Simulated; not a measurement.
# Te2Mo: a line through an energy map

Aim: follow the energy of Te2Mo (P6_3/mmc, No. 194; 6 atoms in the cell) along one coordinate, equal normal strain along x and y, with the other held at amplitude of mode 4 (31 cm⁻¹) = 0.000 Å.

Method: DFT PBE+D3(BJ), scalar-relativistic, plane waves, PAW.

1 further run of the same task is left out (set aside as unsound or not needed). Runs told in other sessions of the task aren't counted.

**1. The structure to begin with**

It takes space group P6_3/mmc (No. 194, hexagonal). Conventional cell: a = 3.496 Å, b = 3.496 Å, c = 13.703 Å, α = 90.00°, β = 90.00°, γ = 120.00°. Te (site symmetry 3m) has 3 Mo at 2.72 Å in its first shell of neighbours. Mo (site symmetry -6m2) has 6 Te at 2.72 Å in its first shell of neighbours.

As a file:

```
CELL_PARAMETERS angstrom
3.49649 0.00000 0.00000
-1.74824 3.02805 0.00000
0.00000 0.00000 13.70320
ATOMIC_POSITIONS crystal
Te 0.33333 0.66667 0.61737
Te 0.66667 0.33333 0.11737
Te 0.33333 0.66667 0.88263
Te 0.66667 0.33333 0.38263
Mo 0.33333 0.66667 0.25000
Mo 0.66667 0.33333 0.75000
```

It is the result of an earlier relaxation at this level (volume 24.18 Å³/atom; gap on the mesh: 0.68 eV).

**2. Plan of the line**

The energy is mapped over a normal mode and a strain (zone-centre modes of the cell shown) (x along [1 0 0], y along [1 2 0], z along [0 0 1] of the conventional cell).

First coordinate, amplitude of mode 4 (31 cm⁻¹), largest displacement in the unstrained cell: 7 values from −0.603 Å. Second coordinate, equal normal strain along x and y: 7 values from −4.00 %.

Nothing else is relaxed (the pattern is fixed in fractional coordinates). Energies count from the relaxed high-symmetry cell. Points are written as (first, second).

The modes come from a phonon run on the reference cell, made beforehand.

The patterns, per unit of each coordinate (Å):

```
atom      x1     y1     z1
 Te1   1.000  0.000  0.000
 Te2  -1.000  0.000  0.000
 Te3   1.000  0.000  0.000
 Te4  -1.000  0.000  0.000
 Mo5  -0.989  0.000  0.000
 Mo6   0.989  0.000  0.000
```

**3. The run at (0.000 Å, −4.00 %)**

File input.yaml:

```yaml
crystal:
  lattice:
    - [3.3566263142, 0.0, 0.0]
    - [-1.6783131571, 2.9069236591, 0.0]
    - [0.0, 0.0, 13.7031983276]
  atoms:
    - { symbol: Te, position: [0.3333333333, 0.6666666667, 0.6173688251] }
    - { symbol: Te, position: [0.6666666667, 0.3333333333, 0.1173688251] }
    - { symbol: Te, position: [0.3333333333, 0.6666666667, 0.8826311749] }
    - { symbol: Te, position: [0.6666666667, 0.3333333333, 0.3826311749] }
    - { symbol: Mo, position: [0.3333333333, 0.6666666667, 0.25] }
    - { symbol: Mo, position: [0.6666666667, 0.3333333333, 0.75] }
basis:
  ecutwfc: 420
kpoints:
  mp_grid: { grid: [9, 9, 2] }
hamiltonian:
  xc: pbe
  pseudopotentials: { kind: paw, paw: { folder: soft_1 } }
  dispersion: d3bj
scf:
  occupations: { method: gaussian, width: 0.05 }
output:
  forces: true
  stress: true
  eigenvalues: true
  write_density: true
  write_potential: true
  elf: true
  volumetric_format: npy
```

Command:

```bash
> dft run input.yaml --threads 2 --pin off --max-ram 4096MiB --backend cpu --events-out ev --progress --plain --runs-dir out
```

Output:

```text
Warning: RAYON_NUM_THREADS=2 ignored (pool sized by the plan → 2); use --threads N
Engine: dft, aarch64-unknown-linux-gnu
Pseudopotentials: kind: paw
Pseudopotential: Te, paw, valence charge 16, recommended cutoff 420 eV (normal), <dir>
Pseudopotential: Mo, paw, valence charge 14, recommended cutoff 420 eV (normal), <dir>
Functional definition: PBE
  parameter kappa = 0.804
  parameter beta = 0.06672455060314922
  exchange = pbe_x(kappa = kappa, mu = beta*pi^2/3)
  correlation = pbe_c(beta = beta)
Crystal: 6 atoms, lattice volume = 133.708 Å³
Basis set: ecut = 420 eV, 2661 PW (Γ), exchange–correlation on 48×48×192 points (8 copies of the dense FFT grid, shifted against one another)
Bands: 56, of which v1, the nominal top of the filled ones, is band 46 counted from 1 (45 counted from 0)
Symmetry: 24 space group operations
Space group: P63/mmc (ITA 194), of the structure as read, at distance tolerance 5.1e-5 Å
k-points: 24 of 162
Non-local potential: Te, projectors of the file, l = 0: 2, l = 1: 2, l = 2: 2, l = 3: 1
Non-local potential: Mo, projectors of the file, l = 0: 3, l = 1: 2, l = 2: 2, l = 3: 1
PAW form: soft (Blöchl's): semilocal exchange-correlation on the pseudo side does not see the compensation charge
PAW one-centre angular grid: Te, 590 points (default); XC on 64 Gauss nodes
PAW one-centre angular grid: Mo, 590 points (default); XC on 64 Gauss nodes
Initial density: superposition of atomic densities (chi_scale 0.1, normalization cell, long waves kept (reshape's long-wave potential 0.01 eV rms))
Initial wavefunctions: pseudopotential atomic-orbital guess
Functional: x = pbe(κ = 0.804, μ = 0.2195149727645171), c = pbe(β = 0.06672455060314922)
SCF iter   1: F=—  HF=-37837.958890 eV  |F-HF|=—  |Δ(HF+E_count)|=         —  Δρ=5.12e-2  dr2=4.47e0  ethr=3.10e-3  ⟨swp⟩=7.8  Hψ=5476  notcnv=0  defer=1
preconditioner: auto → Resta (q_TF=auto, 2.563 Å⁻¹)  ε∞=6.4  [insulator: Δε(μ)=0.744 eV  Ē_g=8.292 eV  σ=0.050 eV  W_gap=1.00  n_scr=52 (ndim 8)  ℏωp=19.3 eV  f_vac=0.000  D(μ)=0.00/eV (n_scr^D=0)  ε∞_Penn≈6.4]
SCF iter   2: F=—  HF=-37837.056450 eV  |F-HF|=—  |Δ(HF+E_count)|=   9.02e-1  Δρ=2.77e-2  dr2=1.25e0  ethr=3.10e-3  ⟨swp⟩=2.0  Hψ=1932  notcnv=0  defer=69
SCF iter   3: F=—  HF=-37836.748167 eV  |F-HF|=—  |Δ(HF+E_count)|=   3.08e-1  Δρ=4.01e-3  dr2=1.77e-2  ethr=1.35e-3  ⟨swp⟩=2.5  Hψ=2010  notcnv=0  defer=69
SCF iter   4: F=—  HF=-37836.749197 eV  |F-HF|=—  |Δ(HF+E_count)|=   1.03e-3  Δρ=9.66e-4  dr2=1.84e-3  ethr=1.93e-5  ⟨swp⟩=2.4  Hψ=2098  notcnv=0  defer=69
SCF iter   5: F=—  HF=-37836.749313 eV  |F-HF|=—  |Δ(HF+E_count)|=   1.16e-4  Δρ=3.03e-4  dr2=1.91e-4  ethr=2.00e-6  ⟨swp⟩=2.0  Hψ=1812  notcnv=0  defer=69
SCF iter   6: F=—  HF=-37836.749342 eV  |F-HF|=—  |Δ(HF+E_count)|=   2.94e-5  Δρ=9.57e-5  dr2=1.82e-5  ethr=2.07e-7  ⟨swp⟩=2.0  Hψ=1587  notcnv=0  defer=69
SCF iter   7: F=—  HF=-37836.749353 eV  |F-HF|=—  |Δ(HF+E_count)|=   1.09e-5  Δρ=2.09e-5  dr2=6.28e-7  ethr=1.98e-8  ⟨swp⟩=2.0  Hψ=1672  notcnv=0  defer=69
SCF iter   8: F=-37836.749354 eV  HF=-37836.749354 eV  |F-HF|=1.23e-8  |Δ(HF+E_count)|=   5.66e-7  Δρ=5.89e-6  dr2=4.62e-8  ethr=1.09e-10  ⟨swp⟩=16.7  Hψ=9964  notcnv=0
SCF 1 converged in 8 iterations: F = -37836.749354 eV  dr2 = 4.62e-8
SCF converged after 8 iterations
Free energy (F): -37836.749354 eV
Harris-Foulkes:  -37836.749354 eV  (|F-HF|=1.23e-8)
Internal energy: -37836.749354 eV  (E = F + TS)
E sigma→0 (E₀):  -37836.749354 eV
Fermi energy:    14.863402 eV
--- Per-component energies (eV) ---
  E_band       = -965.653409
  E_kinetic    = 1550.849315
  E_local      = -8054.347250  (includes V_loc(G=0)·N_el)
  E_nonlocal   = 567.183499
  E_hartree    = 3868.968169
  E_xc         = -848.354660
  E_vxc        = -855.620038  (∫ρ·V_xc dr)
  E_paw        = -25114.178850  (= ΣΔE_a)
  E_vpaw       = -1911.646406  (= ΣTr[D̂ρ^β])
  E_aug_tail   = 0.000469  (compensation charges beyond the density's cutoff)
  E_ewald      = -9803.261557
  E_disp       = -3.608488  (pairwise vdW)
  E_smearing   = -0.000000  (= −TS)
  E_closure    = -0.000000  (closes the sum)
  Σ components = -37836.749354   (vs F -37836.749354, Δ=0.00e0)
--- Forces (eV/Å), atoms counted from 1 ---
  atom   1  Te     0.00000000     0.00000000    -0.81039427
  atom   2  Te    -0.00000000    -0.00000000    -0.81039427
  atom   3  Te     0.00000000     0.00000000     0.81039427
  atom   4  Te     0.00000000    -0.00000000     0.81039427
  atom   5  Mo     0.00000000     0.00000000     0.00000000
  atom   6  Mo     0.00000000    -0.00000000     0.00000000
  max |Σ_I F_I| component: 3.70e-17 eV/Å
--- Stress (GPa, compression-positive) ---
       10.386760       0.000000       0.000000
        0.000000      10.386760       0.000000
        0.000000       0.000000       7.442176
  P = ⅓ Tr σ = 9.4052 GPa (94.052 kbar)
--- Band table (eV; the first three rows and the last of 24) ---
  k-point 0: bands = ["-46.1456", "-46.1456", "-22.2882", "-22.2882", "-22.2874", "-22.2874", "-22.2752", "-22.2752", "-22.2747", "-22.2747", "-22.2112", "-22.2112", "-22.2083", "-22.2083", "-22.1989", "-22.1989", "-22.1962", "-22.1962", "-22.1948", "-22.1922", "-22.1862", "-22.1835", "-20.4179", "-20.4179", "-20.1240", "-20.1240", "-20.1240", "-20.1240", "0.7693", "1.2241", "1.6018", "2.2961", "8.0041", "9.5880", "10.7314", "12.7950", "12.7950", "12.8110", "12.8110", "12.9573", "13.6476", "13.6476", "13.6854", "13.6854", "14.0350", "14.3465", "17.9935", "17.9935", "18.1806", "18.1806", "18.2297", "18.2297", "18.5759", "18.5759", "21.0907", "21.4916"]
  k-point 1: bands = ["-46.1456", "-46.1456", "-22.2878", "-22.2878", "-22.2878", "-22.2878", "-22.2750", "-22.2750", "-22.2750", "-22.2750", "-22.2099", "-22.2099", "-22.2099", "-22.2099", "-22.1974", "-22.1974", "-22.1974", "-22.1974", "-22.1937", "-22.1937", "-22.1847", "-22.1847", "-20.4179", "-20.4179", "-20.1240", "-20.1240", "-20.1240", "-20.1240", "0.9254", "0.9254", "2.0147", "2.0147", "8.5849", "8.5849", "11.9790", "11.9790", "12.8028", "12.8028", "12.8028", "12.8028", "13.6666", "13.6666", "13.6666", "13.6666", "14.2553", "14.2553", "18.0403", "18.0403", "18.0403", "18.0403", "18.4485", "18.4485", "18.4485", "18.4485", "21.4007", "21.4007"]
  k-point 2: bands = ["-46.1435", "-46.1435", "-22.2870", "-22.2863", "-22.2836", "-22.2829", "-22.2781", "-22.2775", "-22.2709", "-22.2705", "-22.2126", "-22.2125", "-22.2103", "-22.2095", "-22.2043", "-22.2016", "-22.1994", "-22.1966", "-22.1921", "-22.1903", "-22.1837", "-22.1812", "-20.4049", "-20.4048", "-20.1509", "-20.1509", "-20.1291", "-20.1291", "0.9773", "1.4306", "1.7607", "2.4345", "8.2297", "9.8027", "10.6779", "12.3707", "12.4070", "12.8588", "12.9640", "12.9933", "13.0499", "13.3884", "13.4424", "13.5634", "14.2055", "14.4502", "17.2669", "17.2925", "17.4535", "17.4786", "17.7300", "18.0203", "18.1708", "18.3729", "21.3456", "22.1387"]
  k-point 23: bands = ["-46.1251", "-46.1251", "-22.2993", "-22.2993", "-22.2633", "-22.2633", "-22.2548", "-22.2548", "-22.2539", "-22.2539", "-22.2368", "-22.2368", "-22.2225", "-22.2225", "-22.2080", "-22.2080", "-22.2065", "-22.2065", "-22.1806", "-22.1806", "-22.1624", "-22.1624", "-20.3040", "-20.3040", "-20.2953", "-20.2953", "-20.2480", "-20.2480", "4.0488", "4.0488", "4.0969", "4.0969", "9.1832", "9.1832", "9.3690", "9.3690", "10.0581", "10.0581", "10.4906", "10.4906", "11.6702", "11.6702", "12.2684", "12.2684", "14.2465", "14.2465", "15.8855", "15.8855", "15.9680", "15.9680", "17.2414", "17.2414", "18.5528", "18.5528", "19.8234", "19.8234"]
```

It took 5.8 s on 2 threads of Arm Neoverse V2, shared host; peak memory 0.47 GiB.

Density in a lattice plane of the grid's cell (edges 3.36 and 13.70 Å, at 0.333 of the third edge), which holds Te and Mo.

Ten even steps from '0' (0.06 e/Å³) to '9' (13.69 e/Å³):
```
000000
000000
000000
000010
000253
000010
000000
000000
000000
000000
000000
000292
000151
000000
000000
000000
000151
000292
000000
000000
```
Columns run along the first of these edges and rows up along the second, over one cell in 6 and 20 even steps from the bottom left corner. Atoms in the plane (fractional): Te at (0.67, 0.12), Te at (0.67, 0.38), Mo at (0.67, 0.75).

ELF in the same plane.

Ten even steps from ' ' (0.03) to '@' (0.71):
```
##@@**..  ..
######==..==
##**##++::++
--**==++%%++
::==::@@++@@
--**==++%%++
##**##++::++
######==..==
##@@##..  ..
......--++--
##  ##@@%%@@
##--##--  --
##--##--  --
--..==##**##
::==::::::::
--..==##**##
##--##--  --
##--##--  --
##  **@@%%@@
  ..  ::++::
```
Columns run along the first of these edges and rows up along the second, over one cell in 6 and 20 even steps from the bottom left corner. Atoms in the plane (fractional): Te at (0.67, 0.12), Te at (0.67, 0.38), Mo at (0.67, 0.75).

Both are smooth fields of the valence electrons: close to the nuclei they are not physical.

Outside the cores ELF peaks at 0.76 beside Te, off the lines to its neighbours, 1.3 Å from Te; 0.62 on the Te–Mo line, 1.2 Å from Te.

Energy on the map's scale: 0.342 eV.

**4. Changed: ecutwfc 450 eV, xc r2scan**

input.yaml, as its differences from that of step 3:

```diff
@@ -13,3 +13,3 @@
 basis:
-  ecutwfc: 420
+  ecutwfc: "450 eV"
 kpoints:
@@ -17,3 +17,3 @@
 hamiltonian:
-  xc: pbe
+  xc: r2scan
   pseudopotentials: { kind: paw, paw: { folder: soft_1 } }
@@ -24,7 +24,3 @@
   forces: true
+  eigenvalues: true
   stress: true
-  eigenvalues: true
-  write_density: true
-  write_potential: true
-  elf: true
-  volumetric_format: npy
```

Command:

```bash
> dft run input.yaml --threads 2 --pin off --max-ram 4096MiB --backend cpu --events-out ev --progress --plain --runs-dir out
```

Output, shortened:

```text
Warning: basis.ecutwfc = 450 eV is below the records' recommended 500 eV, and the density's cutoff is lower with it unless basis.ecutrho_ratio is high enough to keep the records' density cutoff: compare with a run at a higher cutoff
Warning: the engine holds no damping parameters fitted to this dispersion correction and functional, so the run takes those fitted to r2scan beside the three-body term, which d3bj leaves out (hamiltonian.dispersion, under Limitations)
Warning: RAYON_NUM_THREADS=2 ignored (pool sized by the plan → 2); use --threads N
[...]
[... 1 set-up line as earlier in the session ...]
Pseudopotential: Te, paw, valence charge 16, recommended cutoff 500 eV (meta_gga), <dir>
Pseudopotential: Mo, paw, valence charge 14, recommended cutoff 500 eV (meta_gga), <dir>
Functional definition: r2SCAN
[...]
Crystal: 6 atoms, lattice volume = 133.708 Å³
Basis set: ecut = 450 eV, 2897 PW (Γ), exchange–correlation on 96×96×384 points (64 copies of the dense FFT grid, shifted against one another)
Bands: 56, of which v1, the nominal top of the filled ones, is band 46 counted from 1 (45 counted from 0)
[... 2 set-up lines as earlier in the session ...]
k-points: 24 of 162
[...]
SCF iter   1: F=—  HF=-37918.364747 eV  |F-HF|=—  |Δ(HF+E_count)|=         —  Δρ=5.29e-2  dr2=4.81e0  dr2_τ=1.87e-1  ethr=3.10e-3  ⟨swp⟩=8.0  Hψ=5541  notcnv=0
[...]
SCF iter   9: F=-37917.578362 eV  HF=-37917.578362 eV  |F-HF|=7.49e-10  |Δ(HF+E_count)|=   1.14e-7  Δρ=3.80e-6  dr2=1.57e-8  dr2_τ=9.74e-10  ethr=1.09e-10  ⟨swp⟩=8.9  Hψ=4941  notcnv=0
[...]
SCF converged after 9 iterations
Free energy (F): -37917.578362 eV
[...]
E sigma→0 (E₀):  -37917.578362 eV
Fermi energy:    14.806880 eV
[...]
--- Forces (eV/Å), atoms counted from 1 ---
  atom   1  Te    -0.00000000     0.00000000    -0.52888682
  atom   2  Te     0.00000000    -0.00000000    -0.52888682
  atom   3  Te    -0.00000000     0.00000000     0.52888682
  atom   4  Te     0.00000000    -0.00000000     0.52888682
  atom   5  Mo     0.00000000     0.00000000     0.00000000
  atom   6  Mo     0.00000000    -0.00000000     0.00000000
[...]
--- Stress (GPa, compression-positive) ---
       12.768526      -0.000000       0.000000
        0.000000      12.768526       0.000000
        0.000000       0.000000       8.148346
  P = ⅓ Tr σ = 11.2285 GPa (112.285 kbar)
--- Band table (eV; the first three rows and the last of 24) ---
[...]
```

Run time: 9.9 s. Hardware: 2 threads of Arm Neoverse V2, shared host; peak memory 0.68 GiB.

```
    run     ending   energy change  pressure (GPa)  gap (eV)  force (eV/Å)  cycles   time
 step 3  converged               -             9.4      0.62          0.81       8  5.8 s
variant  converged  not comparable            11.2      0.81          0.53       9  9.9 s
```

Total energies don't compare across a change of functional; the pressure goes from 9.4 to 11.2 GPa, the gap on the mesh goes from 0.62 to 0.81 eV and the largest force goes from 0.81 to 0.53 eV/Å. The cutoff changed too. The cutoff is under what these potentials recommend, as the log warns, so basis error is mixed in.

**5. Point (0.000 Å, −2.67 %)**

input.yaml, as its differences from that of step 3:

```diff
@@ -2,4 +2,4 @@
   lattice:
-    - [3.3566263142, 0.0, 0.0]
-    - [-1.6783131571, 2.9069236591, 0.0]
+    - [3.4031295745, 0.0, 0.0]
+    - [-1.7015647872, 2.9471966639, 0.0]
     - [0.0, 0.0, 13.7031983276]
@@ -26,5 +26 @@
   eigenvalues: true
-  write_density: true
-  write_potential: true
-  elf: true
-  volumetric_format: npy
```

Command:

```bash
> dft run input.yaml --threads 2 --pin off --max-ram 4096MiB --backend cpu --events-out ev --progress --plain --runs-dir out
```

Output, shortened:

```text
[...]
SCF converged after 8 iterations
Free energy (F): -37836.944467 eV
[...]
E sigma→0 (E₀):  -37836.944467 eV
Fermi energy:    14.325426 eV
[...]
--- Forces (eV/Å), atoms counted from 1 ---
  atom   1  Te     0.00000000     0.00000000    -0.51538673
  atom   2  Te    -0.00000000    -0.00000000    -0.51538673
  atom   3  Te     0.00000000     0.00000000     0.51538673
  atom   4  Te     0.00000000    -0.00000000     0.51538673
  atom   5  Mo     0.00000000     0.00000000    -0.00000000
  atom   6  Mo     0.00000000    -0.00000000     0.00000000
[...]
--- Stress (GPa, compression-positive) ---
        6.466390       0.000000       0.000000
        0.000000       6.466390      -0.000000
        0.000000      -0.000000       4.615315
  P = ⅓ Tr σ = 5.8494 GPa (58.494 kbar)
--- Band table (eV; the first three rows and the last of 24) ---
[...]
```

Run time: 4.3 s. Hardware: 2 threads of Arm Neoverse V2, shared host; peak memory 0.47 GiB.

On the map this point reads 0.147 eV.

**6. Grid point (0.000 Å, −1.33 %)**

input.yaml, as its differences from that of step 5:

```diff
@@ -2,4 +2,4 @@
   lattice:
-    - [3.4031295745, 0.0, 0.0]
-    - [-1.7015647872, 2.9471966639, 0.0]
+    - [3.4499824835, 0.0, 0.0]
+    - [-1.7249912417, 2.9877724733, 0.0]
     - [0.0, 0.0, 13.7031983276]
```

Command:

```bash
> dft run input.yaml --threads 2 --pin off --max-ram 4096MiB --backend cpu --events-out ev --progress --plain --runs-dir out
```

Output, shortened:

```text
Warning: RAYON_NUM_THREADS=2 ignored (pool sized by the plan → 2); use --threads N
[...]
[... 4 set-up lines as earlier in the session ...]
[...]
Crystal: 6 atoms, lattice volume = 141.249 Å³
Basis set: ecut = 420 eV, 2745 PW (Γ), exchange–correlation on 48×48×192 points (8 copies of the dense FFT grid, shifted against one another)
Bands: 56, of which v1, the nominal top of the filled ones, is band 46 counted from 1 (45 counted from 0)
[... 1 set-up line as earlier in the session ...]
Space group: P63/mmc (ITA 194), of the structure as read, at distance tolerance 5.2e-5 Å
k-points: 24 of 162
[...]
SCF iter   1: F=—  HF=-37838.394931 eV  |F-HF|=—  |Δ(HF+E_count)|=         —  Δρ=5.38e-2  dr2=5.58e0  ethr=3.10e-3  ⟨swp⟩=7.9  Hψ=5460  notcnv=0  defer=1
[...]
SCF iter   8: F=-37837.056098 eV  HF=-37837.056098 eV  |F-HF|=4.04e-8  |Δ(HF+E_count)|=   9.53e-7  Δρ=5.87e-6  dr2=5.12e-8  ethr=1.09e-10  ⟨swp⟩=8.9  Hψ=5665  notcnv=0
[...]
SCF converged after 8 iterations
Free energy (F): -37837.056098 eV
[...]
E sigma→0 (E₀):  -37837.056098 eV
Fermi energy:    13.844454 eV
[...]
--- Forces (eV/Å), atoms counted from 1 ---
  atom   1  Te     0.00000000     0.00000000    -0.24276370
  atom   2  Te     0.00000000    -0.00000000    -0.24276370
  atom   3  Te     0.00000000     0.00000000     0.24276370
  atom   4  Te    -0.00000000    -0.00000000     0.24276370
  atom   5  Mo     0.00000000     0.00000000     0.00000000
  atom   6  Mo     0.00000000    -0.00000000     0.00000000
[...]
--- Stress (GPa, compression-positive) ---
        3.005573       0.000000       0.000000
        0.000000       3.005573       0.000000
        0.000000       0.000000       2.121429
  P = ⅓ Tr σ = 2.7109 GPa (27.109 kbar)
--- Band table (eV; the first three rows and the last of 24) ---
[...]
```

Run time: 4.4 s. Hardware: 2 threads of Arm Neoverse V2, shared host; peak memory 0.47 GiB.

That is 0.035 eV from the zero.

**7. The run at (0.000 Å, 1.33 %)**

input.yaml, as its differences from that of step 6:

```diff
@@ -2,4 +2,4 @@
   lattice:
-    - [3.4499824835, 0.0, 0.0]
-    - [-1.7249912417, 2.9877724733, 0.0]
+    - [3.5429890043, 0.0, 0.0]
+    - [-1.7714945021, 3.0683184831, 0.0]
     - [0.0, 0.0, 13.7031983276]
```

Command:

```bash
> dft run input.yaml --threads 2 --pin off --max-ram 4096MiB --backend cpu --events-out ev --progress --plain --runs-dir out
```

Output, shortened:

```text
Warning: RAYON_NUM_THREADS=2 ignored (pool sized by the plan → 2); use --threads N
[...]
[... 4 set-up lines as earlier in the session ...]
[...]
Crystal: 6 atoms, lattice volume = 148.968 Å³
Basis set: ecut = 420 eV, 2907 PW (Γ), exchange–correlation on 48×48×192 points (8 copies of the dense FFT grid, shifted against one another)
Bands: 56, of which v1, the nominal top of the filled ones, is band 46 counted from 1 (45 counted from 0)
[... 1 set-up line as earlier in the session ...]
Space group: P63/mmc (ITA 194), of the structure as read, at distance tolerance 5.3e-5 Å
k-points: 24 of 162
[...]
SCF iter   1: F=—  HF=-37838.559599 eV  |F-HF|=—  |Δ(HF+E_count)|=         —  Δρ=5.64e-2  dr2=7.06e0  ethr=3.10e-3  ⟨swp⟩=8.0  Hψ=5412  notcnv=0
[...]
SCF iter   8: F=-37837.058300 eV  HF=-37837.058300 eV  |F-HF|=5.24e-8  |Δ(HF+E_count)|=   1.61e-6  Δρ=7.19e-6  dr2=8.33e-8  ethr=1.09e-10  ⟨swp⟩=9.4  Hψ=5742  notcnv=0
[...]
SCF converged after 8 iterations
Free energy (F): -37837.058300 eV
[...]
E sigma→0 (E₀):  -37837.058300 eV
Fermi energy:    12.977018 eV
[...]
--- Forces (eV/Å), atoms counted from 1 ---
  atom   1  Te    -0.00000000     0.00000000     0.22955241
  atom   2  Te     0.00000000    -0.00000000     0.22955241
  atom   3  Te    -0.00000000     0.00000000    -0.22955241
  atom   4  Te     0.00000000    -0.00000000    -0.22955241
  atom   5  Mo    -0.00000000     0.00000000    -0.00000000
  atom   6  Mo     0.00000000    -0.00000000     0.00000000
[...]
--- Stress (GPa, compression-positive) ---
       -2.641441       0.000000       0.000000
        0.000000      -2.641441      -0.000000
        0.000000      -0.000000      -1.909517
  P = ⅓ Tr σ = -2.3975 GPa (-23.975 kbar)
--- Band table (eV; the first three rows and the last of 24) ---
[...]
```

Wall time 5.2 s (2 threads of Arm Neoverse V2, shared host); peak memory 0.49 GiB.

That is 0.033 eV from the zero.

(Part 1 of 2 ends here.)
